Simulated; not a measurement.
# Hf3Pt: one candidate structure

Where does Hf3Pt go from the start given, structure listed in a database for this formula (P6_3/mmc, No. 194)?

Program: an electronic-structure code. Level of theory: DFT PBE, scalar-relativistic, plane waves, PAW. These are calculated values, not measurements.

### 1 The system as given

The structure is hexagonal, space group P6_3/mmc (No. 194). Conventional cell: a = 5.989 Å, b = 5.989 Å, c = 5.140 Å, α = 90.00°, β = 90.00°, γ = 120.00°. Hf (site symmetry mm2) has 8 Hf at 2.90 to 3.13 Å and 4 Pt at 2.99 to 3.07 Å as nearest neighbours. Pt (site symmetry -6m2) is surrounded by 12 Hf at 2.99 to 3.07 Å.

Structure file:

```
Hf Pt
1.0
     5.98855    0.00000    0.00000
    -2.99428    5.18624    0.00000
     0.00000    0.00000    5.13953
Hf Pt
6 2
Cartesian
  1.5425 0.8906 3.8546
  4.4460 0.8906 3.8546
  2.9943 3.4051 3.8546
  1.4517 4.2956 1.2849
  -1.4517 4.2956 1.2849
  0.0000 1.7812 1.2849
  2.9943 1.7287 1.2849
  0.0000 3.4575 3.8546
```

### 2 Probe: one point at the start

input.yaml

```yaml
crystal:
  lattice:
    - [5.9885540451, 0.0, 0.0]
    - [-2.9942770225, 5.186239935, 0.0]
    - [0.0, 0.0, 5.13953]
  atoms:
    - { symbol: Hf, position: [0.343444, 0.171722, 0.75] }
    - { symbol: Hf, position: [0.828278, 0.171722, 0.75] }
    - { symbol: Hf, position: [0.828278, 0.656556, 0.75] }
    - { symbol: Hf, position: [0.656556, 0.828278, 0.25] }
    - { symbol: Hf, position: [0.171722, 0.828278, 0.25] }
    - { symbol: Hf, position: [0.171722, 0.343444, 0.25] }
    - { symbol: Pt, position: [0.66666667, 0.33333333, 0.25] }
    - { symbol: Pt, position: [0.33333333, 0.66666667, 0.75] }
basis:
  ecutwfc: 420
kpoints:
  mp_grid: { grid: [6, 6, 4] }
hamiltonian:
  xc: pbe
scf:
  occupations: { method: gaussian, width: 0.1 }
  lower_state_search: "off"
output:
  forces: true
  stress: true
  eigenvalues: true
```

Launch:

```bash
> dft run input.yaml --threads 1 --pin off --max-ram 2560MiB --backend cpu --events-out ev --progress --plain --runs-dir out
```

The program printed, shortened:

```text
Warning: RAYON_NUM_THREADS=1 ignored (pool sized by the plan → 1); use --threads N
[...]
Pseudopotentials: kind: paw
Pseudopotential: Hf, paw, valence charge 26, recommended cutoff 420 eV (normal), Hf.paw
Pseudopotential: Pt, paw, valence charge 18, recommended cutoff 420 eV (normal), Pt.paw
Functional definition: PBE
[...]
Crystal: 8 atoms, lattice volume = 159.624 Å³
Basis set: ecut = 420 eV, 3119 PW (Γ), exchange–correlation on 90×90×72 points (8 copies of the dense FFT grid, shifted against one another)
Bands: 116, of which v1, the nominal top of the filled ones, is band 96 counted from 1 (95 counted from 0)
Symmetry: 24 space group operations
Space group: P63/mmc (ITA 194), of the structure as read, at distance tolerance 5.4e-5 Å
k-points: 21 of 144
[...]
SCF iter   1: F=—  HF=-119377.248862 eV  |F-HF|=—  |Δ(HF+E_count)|=         —  Δρ=6.20e-3  dr2=1.45e-1  ethr=1.77e-3  ⟨swp⟩=4.9  Hψ=7162  notcnv=0  defer=33
[...]
SCF iter   8: F=-119377.221434 eV  HF=-119377.221434 eV  |F-HF|=1.27e-8  |Δ(HF+E_count)|=   6.49e-9  Δρ=2.30e-6  dr2=9.70e-9  ethr=5.21e-11  ⟨swp⟩=9.4  Hψ=10532  notcnv=0
[...]
SCF converged after 8 iterations
Free energy (F): -119377.221434 eV
[...]
E sigma→0 (E₀):  -119377.197976 eV
Entropy (-TS):   -0.046917 eV (-5.865 meV/atom)
Fermi energy:    21.065559 eV
[...]
--- Forces (eV/Å), atoms counted from 1 ---
  atom   1  Hf    -0.07733649    -0.04465024     0.00000000
  atom   2  Hf     0.07733649    -0.04465024     0.00000000
  atom   3  Hf     0.00000000     0.08930049     0.00000000
  atom   4  Hf     0.07733649     0.04465024     0.00000000
  atom   5  Hf    -0.07733649     0.04465024     0.00000000
  atom   6  Hf    -0.00000000    -0.08930049     0.00000000
  atom   7  Pt     0.00000000    -0.00000000     0.00000000
  atom   8  Pt    -0.00000000     0.00000000     0.00000000
[...]
--- Stress (GPa, compression-positive) ---
        0.510963       0.000000       0.000000
        0.000000       0.510963       0.000000
        0.000000       0.000000       0.038831
  P = ⅓ Tr σ = 0.3536 GPa (3.536 kbar)
--- Band table (eV; the first three rows and the last of 21) ---
[...]
```

It took 24 s on 1 thread of Arm Neoverse V1, shared host; peak memory 0.61 GiB.

Read-out: pressure 0.4 GPa, largest force 0.09 eV/Å, gap on this mesh none (metal). By this gap the next run takes a mesh of 6×6×8.

### 3 The relaxation

input.yaml: that of step 2 with these lines changed.

```diff
@@ -17,3 +17,3 @@
 kpoints:
-  mp_grid: { grid: [6, 6, 4] }
+  mp_grid: { grid: [6, 6, 8] }
 hamiltonian:
@@ -22,3 +22,2 @@
   occupations: { method: gaussian, width: 0.1 }
-  lower_state_search: "off"
 output:
@@ -27 +26,6 @@
   eigenvalues: true
+relax:
+  adjacent_minimum: "off"
+  f_tol: 0.01
+  max_steps: 80
+  cell: { stress_tol: 0.05 }
```

Launch:

```bash
> dft run input.yaml --threads 1 --pin off --max-ram 2560MiB --backend cpu --events-out ev --progress --plain --runs-dir out
```

The program printed, shortened:

```text
Warning: RAYON_NUM_THREADS=1 ignored (pool sized by the plan → 1); use --threads N
[...]
[... 4 set-up lines as earlier in the session ...]
[...]
Crystal: 8 atoms, lattice volume = 159.624 Å³
Basis set: ecut = 420 eV, 3119 PW (Γ), exchange–correlation on 90×90×72 points (8 copies of the dense FFT grid, shifted against one another)
Bands: 116, of which v1, the nominal top of the filled ones, is band 96 counted from 1 (95 counted from 0)
[... 2 set-up lines as earlier in the session ...]
k-points: 35 of 288
[...]
--- Relaxed structure (3 steps of the walk, 2 accepted, 1 SCFs on fresh bases) ---
  F+E_penalty+E_count = -119377.21979579 eV   max|allowed force component| = 3.058e-6 eV/Å   (the final SCF, on the basis selected at the relaxed cell)
  cell:  # Å, volume = 160.0366 Å³
    - [5.994363108001055, -2.8895376714839438e-11, 0.0]
    - [-2.997181553975503, 5.1912707310516035, 0.0]
    - [0.0, 0.0, 5.142834326855714]
  atoms:
    - { symbol: Hf, position: [0.34264155675704705, 0.17132077837852352, 0.75] }
    - { symbol: Hf, position: [0.8286792216214767, 0.17132077837852355, 0.75] }
    - { symbol: Hf, position: [0.8286792216214767, 0.6573584432429531, 0.75] }
    - { symbol: Hf, position: [0.657358443242953, 0.8286792216214766, 0.25000000000000006] }
    - { symbol: Hf, position: [0.17132077837852344, 0.8286792216214764, 0.25000000000000006] }
    - { symbol: Hf, position: [0.17132077837852358, 0.3426415567570471, 0.25000000000000006] }
    - { symbol: Pt, position: [0.6666666666666667, 0.33333333333333337, 0.25000000000000006] }
    - { symbol: Pt, position: [0.3333333333333333, 0.6666666666666667, 0.75] }
```

Run time: 3.5 min. Hardware: 1 thread of Arm Neoverse V1, shared host; peak memory 0.75 GiB.

The steps of the relaxation:

```csv
step,E - E(step 1) (eV/cell),largest force component (eV/Å),pressure (GPa),volume (Å³)
1,0.0000,0.0876,0.34,159.62
2,0.0062,0.2037,-0.54,160.62
3,-0.0014,0.0000,-0.04,160.04
4,-0.0015,0.0000,-0.04,160.04
```

Step 1 is the start. Step 4 repeats the geometry before it on a plane-wave basis chosen anew for that cell, so its energy need not be comparable with the rows above. Step 2 was tried and not accepted.

|  | before | after | change |
| --- | --- | --- | --- |
| a (Å) | 5.989 | 5.994 | +0.1 % |
| b (Å) | 5.989 | 5.994 | +0.1 % |
| c (Å) | 5.140 | 5.143 | +0.1 % |
| volume (Å³/atom) | 19.95 | 20.00 | +0.3 % |
| shortest distance (Å) | 2.903 | 2.913 | +0.3 % |
| space group (0.01 Å) | P6_3/mmc | P6_3/mmc | same |

The run keeps the 24 symmetry operations of the start, so it could not have lowered the symmetry.

### 4 Variant: accuracy high, ecutwfc left out

input.yaml

```yaml
crystal:
  lattice:
    - [5.994363108, 0.0, 0.0]
    - [-2.997181554, 5.1912707311, 0.0]
    - [0.0, 0.0, 5.1428343269]
  atoms:
    - { symbol: Hf, position: [0.3426415568, 0.1713207784, 0.75] }
    - { symbol: Hf, position: [0.8286792216, 0.1713207784, 0.75] }
    - { symbol: Hf, position: [0.8286792216, 0.6573584432, 0.75] }
    - { symbol: Hf, position: [0.6573584432, 0.8286792216, 0.25] }
    - { symbol: Hf, position: [0.1713207784, 0.8286792216, 0.25] }
    - { symbol: Hf, position: [0.1713207784, 0.3426415568, 0.25] }
    - { symbol: Pt, position: [0.6666666667, 0.3333333333, 0.25] }
    - { symbol: Pt, position: [0.3333333333, 0.6666666667, 0.75] }
kpoints:
  mp_grid: { grid: [6, 6, 8] }
hamiltonian:
  xc: pbe
scf:
  occupations: { method: gaussian, width: 0.1 }
output:
  forces: true
  eigenvalues: true
  stress: true
accuracy: high
```

Launch:

```bash
> dft run input.yaml --threads 1 --pin off --max-ram 2560MiB --backend cpu --events-out ev --progress --plain --runs-dir out
```

The program printed, shortened:

```text
Warning: RAYON_NUM_THREADS=1 ignored (pool sized by the plan → 1); use --threads N
[...]
[... 4 set-up lines as earlier in the session ...]
[...]
Crystal: 8 atoms, lattice volume = 160.037 Å³
Basis set: ecut = 420 eV, 3119 PW (Γ), exchange–correlation on 96×96×90 points (8 copies of the dense FFT grid, shifted against one another)
Bands: 116, of which v1, the nominal top of the filled ones, is band 96 counted from 1 (95 counted from 0)
[... 2 set-up lines as earlier in the session ...]
k-points: 35 of 288
[...]
SCF converged after 10 iterations
Free energy (F): -119377.219796 eV
[...]
E sigma→0 (E₀):  -119377.195356 eV
Entropy (-TS):   -0.048880 eV (-6.110 meV/atom)
Fermi energy:    21.003456 eV
[...]
--- Forces (eV/Å), atoms counted from 1 ---
  atom   1  Hf    -0.00000231    -0.00000133     0.00000000
  atom   2  Hf     0.00000231    -0.00000133     0.00000000
  atom   3  Hf     0.00000000     0.00000266     0.00000000
  atom   4  Hf     0.00000231     0.00000133     0.00000000
  atom   5  Hf    -0.00000231     0.00000133     0.00000000
  atom   6  Hf    -0.00000000    -0.00000266     0.00000000
  atom   7  Pt     0.00000000     0.00000000     0.00000000
  atom   8  Pt     0.00000000     0.00000000     0.00000000
[...]
--- Stress (GPa, compression-positive) ---
       -0.039625       0.000000       0.000000
        0.000000      -0.039625       0.000000
        0.000000       0.000000      -0.033783
  P = ⅓ Tr σ = -0.0377 GPa (-0.377 kbar)
--- Band table (eV; the first three rows and the last of 35) ---
[...]
```

It took 49 s on 1 thread of Arm Neoverse V1, shared host; peak memory 0.76 GiB.

```csv
run,ending,energy change,pressure (GPa),gap (eV),force (eV/Å),cycles,time
step 3,converged,0,0.0,0.00,0.00,-,3.5 min
variant,converged,0.0 meV/atom,0.0,0.00,0.00,10,49 s
```

The changed input (accuracy level) leaves the energy the same to the digits printed.

### 5 Results

Formation energies count from the elements, computed with the same settings in runs not shown here.

| quantity | value |
| --- | --- |
| cell | a = 5.994 Å, b = 5.994 Å, c = 5.143 Å, α = 90.00°, β = 90.00°, γ = 120.00° |
| space group | P6_3/mmc (No. 194) |
| volume | 20.00 Å³/atom |
| gap on the mesh | none (metal) |
| formation energy from the elements | -0.374 eV/atom |

In words: The space group stayed P6_3/mmc, and from the first guess the volume went from 19.95 to 20.00 Å³/atom. With -0.37 eV/atom it lies under the elements, which doesn't yet make it stable against other compounds of them. The runs treat Hf, Pt without spin-orbit coupling.
